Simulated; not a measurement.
# Sc: a line through an energy map

One line of a two-coordinate grid on Sc (P6_3/mmc, No. 194; 2 atoms in the cell): lattice constant c is varied, at lattice constant a (and b) = 3.359 Å.

Method: DFT PBEsol, scalar-relativistic, plane waves, PAW.

2 further runs of the same task are left out: 1 that didn't finish, 1 set aside as unsound or not needed.

## 1. The starting structure

The structure is hexagonal, space group P6_3/mmc (No. 194). The conventional cell has a = 3.277 Å, b = 3.277 Å, c = 5.082 Å, α = 90.00°, β = 90.00°, γ = 120.00°. Around Sc (site symmetry -6m2) lie 12 Sc at 3.17 to 3.28 Å.

Coordinates:

```cif
data_structure
_symmetry_space_group_name_H-M 'P 1'
_symmetry_Int_Tables_number 1
_cell_length_a 3.2769
_cell_length_b 3.2769
_cell_length_c 5.0824
_cell_angle_alpha 90.000
_cell_angle_beta 90.000
_cell_angle_gamma 120.000
_cell_volume 47.26
loop_
_atom_site_label
_atom_site_type_symbol
_atom_site_fract_x
_atom_site_fract_y
_atom_site_fract_z
_atom_site_occupancy
Sc1 Sc 0.33333 0.66667 0.25000 1
Sc2 Sc 0.66667 0.33333 0.75000 1
```

It is the result of an earlier relaxation at this level (volume 23.63 Å³/atom; gap on the mesh: none (metal)).

## 2. The scan

The energy is mapped over the lattice constants a and c of the conventional cell.

- lattice constant a (and b): 5 values from 3.113 to 3.441 Å
- lattice constant c: 5 values from 4.676 to 5.489 Å

Nothing else is relaxed (symmetry fixes all fractional coordinates). Energies count from the relaxed crystal. Points are written as (first, second).

## 3. Grid point (3.359 Å, 4.676 Å)

input.yaml reads:

```yaml
crystal:
  lattice:
    - [3.3588, 0.0, 0.0]
    - [-1.6794, 2.9088061262, 0.0]
    - [0.0, 0.0, 4.6758]
  atoms:
    - { symbol: Sc, position: [0.3333333333, 0.6666666667, 0.25] }
    - { symbol: Sc, position: [0.6666666667, 0.3333333333, 0.75] }
basis:
  ecutwfc: 520.0
kpoints:
  mp_grid: { grid: [15, 15, 10] }
hamiltonian:
  xc: pbesol
scf:
  occupations: { method: gaussian, width: 0.15 }
output:
  forces: true
  stress: true
  eigenvalues: true
```

Run with:

```console
> dft run input.yaml --threads 1 --pin off --max-ram 2048MiB --backend cpu --events-out ev --progress --plain --runs-dir out
```

What it wrote (excerpt; [...] marks lines left out):

```text
Warning: RAYON_NUM_THREADS=1 ignored (pool sized by the plan → 1); use --threads N
[...]
Pseudopotentials: kind: paw
Pseudopotential: Sc, paw, valence charge 11, recommended cutoff 420 eV (normal), Sc.paw
Functional definition: PBEsol
[...]
Crystal: 2 atoms, lattice volume = 45.683 Å³
Basis set: ecut = 520 eV, 1241 PW (Γ), exchange–correlation on 50×50×72 points (8 copies of the dense FFT grid, shifted against one another)
Bands: 15, of which v1, the nominal top of the filled ones, is band 11 counted from 1 (10 counted from 0)
Symmetry: 24 space group operations
Space group: P63/mmc (ITA 194), of the structure as read, at distance tolerance 3.6e-5 Å
k-points: 162 of 2250
[...]
SCF iter   1: F=—  HF=-4222.663670 eV  |F-HF|=—  |Δ(HF+E_count)|=         —  Δρ=5.39e-3  dr2=1.26e-2  ethr=1.77e-3  ⟨swp⟩=3.1  Hψ=9788  notcnv=0
[...]
SCF iter   6: F=-4222.659173 eV  HF=-4222.659173 eV  |F-HF|=5.18e-11  |Δ(HF+E_count)|=   6.84e-9  Δρ=1.08e-6  dr2=4.67e-10  ethr=4.26e-11  ⟨swp⟩=1.4  Hψ=7663  notcnv=0
[...]
SCF converged after 6 iterations
Free energy (F): -4222.659173 eV
[...]
E sigma→0 (E₀):  -4222.640098 eV
Entropy (-TS):   -0.038150 eV (-19.075 meV/atom)
Fermi energy:    9.998935 eV
[...]
--- Forces (eV/Å), atoms counted from 1 ---
  atom   1  Sc     0.00000000    -0.00000000     0.00000000
  atom   2  Sc     0.00000000     0.00000000     0.00000000
[...]
--- Stress (GPa, compression-positive) ---
       -0.873436      -0.000000       0.000000
       -0.000000      -0.873436       0.000000
        0.000000       0.000000       7.822681
  P = ⅓ Tr σ = 2.0253 GPa (20.253 kbar)
--- Band table (eV; the first three rows and the last of 162) ---
  k-point 0: bands = ["-39.0036", "-38.8589", "-18.0549", "-17.6076", "-17.6076", "-17.4622", "-17.4622", "-17.3727", "4.7972", "8.3793", "11.5446", "11.5446", "11.8245", "12.0364", "12.0364"]
[...]
```

Run time: 10 s. Hardware: 1 thread of Arm Neoverse N1, shared host; peak memory 0.4 GiB.

On the map this point reads 51 meV/atom.

## 4. Grid point (3.359 Å, 4.879 Å)

Edit input.yaml of step 3 so:

```diff
@@ -4,3 +4,3 @@
     - [-1.6794, 2.9088061262, 0.0]
-    - [0.0, 0.0, 4.6758]
+    - [0.0, 0.0, 4.8791]
   atoms:
```

Run with:

```console
> dft run input.yaml --threads 1 --pin off --max-ram 2048MiB --backend cpu --events-out ev --progress --plain --runs-dir out
```

What it wrote (excerpt; [...] marks lines left out):

```text
Warning: RAYON_NUM_THREADS=1 ignored (pool sized by the plan → 1); use --threads N
[...]
[... 3 set-up lines as earlier in the session ...]
[...]
Crystal: 2 atoms, lattice volume = 47.669 Å³
Basis set: ecut = 520 eV, 1255 PW (Γ), exchange–correlation on 50×50×80 points (8 copies of the dense FFT grid, shifted against one another)
Bands: 15, of which v1, the nominal top of the filled ones, is band 11 counted from 1 (10 counted from 0)
[... 2 set-up lines as earlier in the session ...]
k-points: 162 of 2250
[...]
SCF iter   1: F=—  HF=-4222.729459 eV  |F-HF|=—  |Δ(HF+E_count)|=         —  Δρ=4.75e-3  dr2=1.00e-2  ethr=1.77e-3  ⟨swp⟩=3.1  Hψ=9756  notcnv=0
[...]
SCF iter   6: F=-4222.725670 eV  HF=-4222.725670 eV  |F-HF|=7.09e-11  |Δ(HF+E_count)|=   4.47e-9  Δρ=9.24e-7  dr2=3.08e-10  ethr=2.60e-11  ⟨swp⟩=1.3  Hψ=7516  notcnv=0
[...]
SCF converged after 6 iterations
Free energy (F): -4222.725670 eV
[...]
E sigma→0 (E₀):  -4222.705303 eV
Entropy (-TS):   -0.040735 eV (-20.367 meV/atom)
Fermi energy:    9.510320 eV
[...]
--- Forces (eV/Å), atoms counted from 1 ---
  atom   1  Sc     0.00000000    -0.00000000     0.00000000
  atom   2  Sc    -0.00000000     0.00000000     0.00000000
[...]
--- Stress (GPa, compression-positive) ---
       -2.219064       0.000000       0.000000
       -0.000000      -2.219064       0.000000
        0.000000      -0.000000       2.996219
  P = ⅓ Tr σ = -0.4806 GPa (-4.806 kbar)
--- Band table (eV; the first three rows and the last of 162) ---
  k-point 0: bands = ["-39.5966", "-39.4899", "-18.5832", "-18.1927", "-18.1927", "-18.0867", "-18.0867", "-18.0214", "4.3536", "7.9290", "10.7896", "11.0704", "11.0704", "11.6308", "11.6308"]
[...]
```

Run time: 11 s. Hardware: 1 thread of Arm Neoverse N1, shared host; peak memory 0.4 GiB.

That is 18 meV/atom from the zero.

## 5. Point (3.359 Å, 5.082 Å)

Edit input.yaml of step 4 so:

```diff
@@ -4,3 +4,3 @@
     - [-1.6794, 2.9088061262, 0.0]
-    - [0.0, 0.0, 4.8791]
+    - [0.0, 0.0, 5.0823813358]
   atoms:
```

Run with:

```console
> dft run input.yaml --threads 1 --pin off --max-ram 2048MiB --backend cpu --events-out ev --progress --plain --runs-dir out
```

What it wrote (excerpt; [...] marks lines left out):

```text
Warning: RAYON_NUM_THREADS=1 ignored (pool sized by the plan → 1); use --threads N
[...]
[... 3 set-up lines as earlier in the session ...]
[...]
Crystal: 2 atoms, lattice volume = 49.655 Å³
Basis set: ecut = 520 eV, 1351 PW (Γ), exchange–correlation on 50×50×80 points (8 copies of the dense FFT grid, shifted against one another)
Bands: 15, of which v1, the nominal top of the filled ones, is band 11 counted from 1 (10 counted from 0)
[... 1 set-up line as earlier in the session ...]
Space group: P63/mmc (ITA 194), of the structure as read, at distance tolerance 3.7e-5 Å
k-points: 162 of 2250
[...]
SCF iter   1: F=—  HF=-4222.739392 eV  |F-HF|=—  |Δ(HF+E_count)|=         —  Δρ=4.25e-3  dr2=8.51e-3  ethr=1.77e-3  ⟨swp⟩=3.1  Hψ=9569  notcnv=0
[...]
SCF iter   6: F=-4222.736019 eV  HF=-4222.736019 eV  |F-HF|=5.46e-11  |Δ(HF+E_count)|=  9.39e-10  Δρ=4.72e-7  dr2=9.06e-11  ethr=9.39e-12  ⟨swp⟩=1.1  Hψ=7437  notcnv=0
[...]
SCF converged after 6 iterations
Free energy (F): -4222.736019 eV
[...]
E sigma→0 (E₀):  -4222.713622 eV
Entropy (-TS):   -0.044793 eV (-22.397 meV/atom)
Fermi energy:    9.056991 eV
[...]
--- Forces (eV/Å), atoms counted from 1 ---
  atom   1  Sc    -0.00000000    -0.00000000     0.00000000
  atom   2  Sc     0.00000000     0.00000000     0.00000000
[...]
--- Stress (GPa, compression-positive) ---
       -3.248732       0.000000       0.000000
       -0.000000      -3.248732       0.000000
        0.000000       0.000000      -1.217337
  P = ⅓ Tr σ = -2.5716 GPa (-25.716 kbar)
--- Band table (eV; the first three rows and the last of 162) ---
  k-point 0: bands = ["-40.1595", "-40.0813", "-19.0879", "-18.7490", "-18.7490", "-18.6721", "-18.6721", "-18.6297", "3.9540", "7.4804", "9.8824", "10.6141", "10.6141", "11.0543", "11.1025"]
[...]
```

Run time: 12 s. Hardware: 1 thread of Arm Neoverse N1, shared host; peak memory 0.41 GiB.

On the map this point reads 12 meV/atom.

## 6. Grid point (3.359 Å, 5.286 Å)

Edit input.yaml of step 5 so:

```diff
@@ -4,3 +4,3 @@
     - [-1.6794, 2.9088061262, 0.0]
-    - [0.0, 0.0, 5.0823813358]
+    - [0.0, 0.0, 5.2857]
   atoms:
@@ -20 +20,5 @@
   eigenvalues: true
+  write_density: true
+  write_potential: true
+  elf: true
+  volumetric_format: npy
```

Run with:

```console
> dft run input.yaml --threads 1 --pin off --max-ram 2048MiB --backend cpu --events-out ev --progress --plain --runs-dir out
```

What it wrote (excerpt; [...] marks lines left out):

```text
Warning: RAYON_NUM_THREADS=1 ignored (pool sized by the plan → 1); use --threads N
[...]
[... 3 set-up lines as earlier in the session ...]
[...]
Crystal: 2 atoms, lattice volume = 51.642 Å³
Basis set: ecut = 520 eV, 1411 PW (Γ), exchange–correlation on 50×50×80 points (8 copies of the dense FFT grid, shifted against one another)
Bands: 15, of which v1, the nominal top of the filled ones, is band 11 counted from 1 (10 counted from 0)
[... 2 set-up lines as earlier in the session ...]
k-points: 162 of 2250
[...]
SCF iter   1: F=—  HF=-4222.701506 eV  |F-HF|=—  |Δ(HF+E_count)|=         —  Δρ=3.97e-3  dr2=7.99e-3  ethr=1.77e-3  ⟨swp⟩=3.1  Hψ=9536  notcnv=0
[...]
SCF iter   6: F=-4222.698312 eV  HF=-4222.698312 eV  |F-HF|=3.64e-12  |Δ(HF+E_count)|=  1.76e-10  Δρ=1.54e-7  dr2=8.20e-12  ethr=5.58e-12  ⟨swp⟩=3.3  Hψ=11178  notcnv=0
[...]
SCF converged after 6 iterations
Free energy (F): -4222.698312 eV
[...]
E sigma→0 (E₀):  -4222.673537 eV
Entropy (-TS):   -0.049551 eV (-24.776 meV/atom)
Fermi energy:    8.633657 eV
[...]
--- Forces (eV/Å), atoms counted from 1 ---
  atom   1  Sc     0.00000000     0.00000000     0.00000000
  atom   2  Sc     0.00000000    -0.00000000     0.00000000
[...]
--- Stress (GPa, compression-positive) ---
       -4.067430       0.000000       0.000000
        0.000000      -4.067430       0.000000
        0.000000       0.000000      -4.737576
  P = ⅓ Tr σ = -4.2908 GPa (-42.908 kbar)
--- Band table (eV; the first three rows and the last of 162) ---
  k-point 0: bands = ["-40.6943", "-40.6373", "-19.5717", "-19.2781", "-19.2781", "-19.2226", "-19.2226", "-19.2012", "3.5921", "7.0330", "9.0854", "10.1736", "10.1736", "10.3550", "10.5804"]
[...]
```

Run time: 16 s. Hardware: 1 thread of Arm Neoverse N1, shared host; peak memory 0.41 GiB.


Ten even steps from '0' (0.11 e/Å³) to '9' (7.32 e/Å³):
```
0000000000000000
0000000001111000
0000000013554200
0000000136897410
0000000148998620
0000000136897420
0000000013554200
0000000001111000
0000000000000000
0000000000000000
0000000000000000
0000000000000000
0000000000000000
0000000000000000
0000000000000000
0000000000000000
0000000000000000
0000000000000000
0000000000000000
0000000000000000
```
Columns run along the first of these edges and rows up along the second, over one cell in 16 and 20 even steps from the bottom left corner. Atoms in the plane (fractional): Sc at (0.67, 0.75).

ELF in the same plane.

Ten even steps from ' ' (0.09) to '@' (0.74):
```
--++****++--..      ......    ..
..--++**==::    ::++####**--..  
  ..====::    --##@@@@@@@@%%++  
    ::--..  ..**@@%%++==##@@%%::
    ::--..  ::##@@**..  ==@@@@==
    ::--..  ..**@@%%++==##@@%%--
  ..====::    --##@@@@@@@@%%==  
..--****==::    ::++####**--..  
--++****++--..      ....      ..
====++++====--::............::--
--::::::::::--==++++++++++++==--
..        ..::--**##%%%%%%**==::
              ::++%%@@@@%%**--..
    ......    ..==##@@@@%%++::  
  ..::::..    ..==##@@@@%%++::  
    ......    ..==##@@@@%%++::  
              ::++%%@@@@%%**--..
..        ..::--**##%%%%%%**==::
--::::::::::--====++++++++++==--
==++++++++==--::............::--
```
Columns run along the first of these edges and rows up along the second, over one cell in 16 and 20 even steps from the bottom left corner. Atoms in the plane (fractional): Sc at (0.67, 0.75).

Both are smooth fields of the valence electrons: close to the nuclei they are not physical.

The highest ELF values outside the cores: 0.78 between the atoms, 2.3 Å from Sc.

On the map this point reads 31 meV/atom.

## 7. Point (3.359 Å, 5.489 Å)

Edit input.yaml of step 6 so:

```diff
@@ -4,3 +4,3 @@
     - [-1.6794, 2.9088061262, 0.0]
-    - [0.0, 0.0, 5.2857]
+    - [0.0, 0.0, 5.489]
   atoms:
@@ -20,5 +20 @@
   eigenvalues: true
-  write_density: true
-  write_potential: true
-  elf: true
-  volumetric_format: npy
```

Run with:

```console
> dft run input.yaml --threads 1 --pin off --max-ram 2048MiB --backend cpu --events-out ev --progress --plain --runs-dir out
```

What it wrote (excerpt; [...] marks lines left out):

```text
Warning: RAYON_NUM_THREADS=1 ignored (pool sized by the plan → 1); use --threads N
[...]
[... 3 set-up lines as earlier in the session ...]
[...]
Crystal: 2 atoms, lattice volume = 53.628 Å³
Basis set: ecut = 520 eV, 1449 PW (Γ), exchange–correlation on 50×50×90 points (8 copies of the dense FFT grid, shifted against one another)
Bands: 15, of which v1, the nominal top of the filled ones, is band 11 counted from 1 (10 counted from 0)
[... 1 set-up line as earlier in the session ...]
Space group: P63/mmc (ITA 194), of the structure as read, at distance tolerance 3.8e-5 Å
k-points: 162 of 2250
[...]
SCF iter   1: F=—  HF=-4222.625007 eV  |F-HF|=—  |Δ(HF+E_count)|=         —  Δρ=3.93e-3  dr2=8.48e-3  ethr=1.77e-3  ⟨swp⟩=3.1  Hψ=9424  notcnv=0
[...]
SCF iter   6: F=-4222.621825 eV  HF=-4222.621825 eV  |F-HF|=1.39e-10  |Δ(HF+E_count)|=   7.87e-9  Δρ=1.55e-6  dr2=6.53e-10  ethr=2.80e-10  ⟨swp⟩=2.0  Hψ=8334  notcnv=0
[...]
SCF converged after 6 iterations
Free energy (F): -4222.621825 eV
[...]
E sigma→0 (E₀):  -4222.594611 eV
Entropy (-TS):   -0.054428 eV (-27.214 meV/atom)
Fermi energy:    8.234635 eV
[...]
--- Forces (eV/Å), atoms counted from 1 ---
  atom   1  Sc    -0.00000000     0.00000000     0.00000000
  atom   2  Sc    -0.00000000    -0.00000000     0.00000000
[...]
--- Stress (GPa, compression-positive) ---
       -4.767961       0.000000       0.000000
        0.000000      -4.767961       0.000000
        0.000000       0.000000      -7.471053
  P = ⅓ Tr σ = -5.6690 GPa (-56.690 kbar)
--- Band table (eV; the first three rows and the last of 162) ---
  k-point 0: bands = ["-41.2040", "-41.1627", "-20.0372", "-19.7829", "-19.7829", "-19.7430", "-19.7430", "-19.7400", "3.2629", "6.5871", "8.3835", "9.7058", "9.7469", "9.7469", "10.0839"]
[...]
```

Run time: 14 s. Hardware: 1 thread of Arm Neoverse N1, shared host; peak memory 0.42 GiB.

On the map this point reads 70 meV/atom.

## 8. What came out

```
lattice constant c (Å)  step  energy (meV/atom)  slope (meV/atom per Å)  pressure (GPa)
                 4.676     3                 51                    −239             2.0
                 4.879     4                 18                     −91            −0.5
                 5.082     5                 12                      37            −2.6
                 5.286     6                 31                     144            −4.3
                 5.489     7                 70                     228            −5.7
```

Energies count from the relaxed crystal. Slopes come from the forces (and the stress, where the cell changes), not from differences of energies.

Along the line the energy is lowest at 5.082 Å, 12 meV/atom from the zero. A fit to energies and slopes at the lowest point and its two neighbours puts the minimum at 5.0204 Å, with a curvature of about 610 meV/atom per Å². The highest point computed, at 5.489 Å, lies 57 meV/atom above the lowest. This is one cut through a surface in two coordinates; the map's lowest point lies off it.
